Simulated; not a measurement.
# BaAlGeH: a trial structure relaxed, part 2 of 2

Aim: relax BaAlGeH from this start, structure reported for this formula (P3m1, No. 156), and see where it ends.

DFT r2SCAN, scalar-relativistic, plane waves, PAW.

### Step 4. Changed: xc pbesol, ecutwfc left out

input.yaml

```yaml
crystal:
  lattice:
    - [4.3464298256, 0.0, 0.0]
    - [-2.1732149128, 3.7641186448, 0.0]
    - [0.0, 0.0, 5.2608235024]
  atoms:
    - { symbol: Ba, position: [0.0, 0.0, 0.0014689866] }
    - { symbol: Al, position: [0.6666666667, 0.3333333333, 0.5411927926] }
    - { symbol: Ge, position: [0.3333333333, 0.6666666667, 0.4540161761] }
    - { symbol: H, position: [0.6666666667, 0.3333333333, 0.8682220447] }
kpoints:
  mp_grid: { grid: [6, 6, 6] }
hamiltonian:
  xc: pbesol
scf:
  occupations: { method: gaussian, width: 0.02 }
output:
  forces: true
  eigenvalues: true
  stress: true
```

Started as:

```bash
$ dft run input.yaml --threads 1 --pin off --max-ram 2560MiB --backend cpu --events-out ev --progress --plain --runs-dir out
```

Log, cut to the lines that bear on the results:

```text
Warning: RAYON_NUM_THREADS=1 ignored (pool sized by the plan → 1); use --threads N
[...]
Pseudopotentials: kind: paw
Pseudopotential: Ba, paw, valence charge 10, recommended cutoff 420 eV (normal), Ba.paw
Pseudopotential: Al, paw, valence charge 3, recommended cutoff 420 eV (normal), Al.paw
Pseudopotential: Ge, paw, valence charge 14, recommended cutoff 420 eV (normal), Ge.paw
Pseudopotential: H, paw, valence charge 1, recommended cutoff 420 eV (normal), H.paw
Functional definition: PBEsol
[...]
Crystal: 4 atoms, lattice volume = 86.070 Å³
Basis set: ecut = 420 eV, 1715 PW (Γ), exchange–correlation on 60×60×72 points (8 copies of the dense FFT grid, shifted against one another)
Bands: 18, of which v1, the nominal top of the filled ones, is band 14 counted from 1 (13 counted from 0)
Symmetry: 6 space group operations
Space group: P3m1 (ITA 156), of the structure as read, at distance tolerance 4.4e-5 Å
[...]
SCF iter   6: F=-10658.524462 eV  HF=-10658.524462 eV  |F-HF|=4.28e-8  |Δ(HF+E_count)|=   8.90e-7  Δρ=1.11e-5  dr2=9.47e-8  ethr=3.57e-10  ⟨swp⟩=3.1  Hψ=2758  notcnv=0
[...]
SCF converged after 6 iterations
Free energy (F): -10658.524462 eV
[...]
E sigma→0 (E₀):  -10658.524462 eV
Fermi energy:    7.836111 eV
[...]
--- Forces (eV/Å), atoms counted from 1 ---
  atom   1  Ba     0.00000000     0.00000000    -0.00398704
  atom   2  Al     0.00000000     0.00000000    -0.14205816
  atom   3  Ge     0.00000000     0.00000000    -0.03213293
  atom   4  H      0.00000000     0.00000000     0.17825321
[...]
--- Stress (GPa, compression-positive) ---
       -1.330834       0.000000       0.000000
        0.000000      -1.330834       0.000000
        0.000000       0.000000      -1.801092
  P = ⅓ Tr σ = -1.4876 GPa (-14.876 kbar)
--- Band table (eV; the first three rows and the last of 34) ---
  k-point 0: bands = ["-19.7868", "-15.8285", "-15.8285", "-15.7899", "-15.7899", "-15.7871", "-5.1654", "-4.7977", "-4.7977", "-1.7493", "3.1854", "6.6703", "7.0970", "7.0970", "8.6266", "10.7126", "10.7126", "11.7735"]
[...]
```

It took 7.5 s on 1 thread of Arm Neoverse V1, shared host; peak memory 0.34 GiB.

| run | ending | energy change | pressure (GPa) | gap (eV) | force (eV/Å) | cycles | time |
| --- | --- | --- | --- | --- | --- | --- | --- |
| step 3 | converged | - | 0.0 | 1.05 | 0.00 | - | 1.7 min |
| variant | converged | not comparable | -1.5 | 0.79 | 0.18 | 6 | 7.5 s |

Total energies don't compare across a change of functional; the pressure goes from 0.0 to -1.5 GPa, the gap on the mesh goes from 1.05 to 0.79 eV and the largest force goes from 0.00 to 0.18 eV/Å. The cutoff changed too.

### Step 5. Results

What follows sums up all 2 parts. Changes of volume or cell count from the first structure of part 1.

Formation energies count from the elements, computed with the same settings in runs not shown here.

| quantity | value |
| --- | --- |
| cell | a = 4.346 Å, b = 4.346 Å, c = 5.261 Å, α = 90.00°, β = 90.00°, γ = 120.00° |
| space group | P3m1 (No. 156) |
| volume | 21.52 Å³/atom |
| gap on the mesh | 1.05 eV |
| formation energy from the elements | -0.639 eV/atom |

What this shows: The space group stayed P3m1, and from the first guess the volume went from 21.32 to 21.52 Å³/atom. With -0.64 eV/atom it lies under the elements, which doesn't yet make it stable against other compounds of them.

The gaps are Kohn-Sham values of a semilocal functional, not quasiparticle or optical gaps. Such gaps usually fall short of the measured ones.
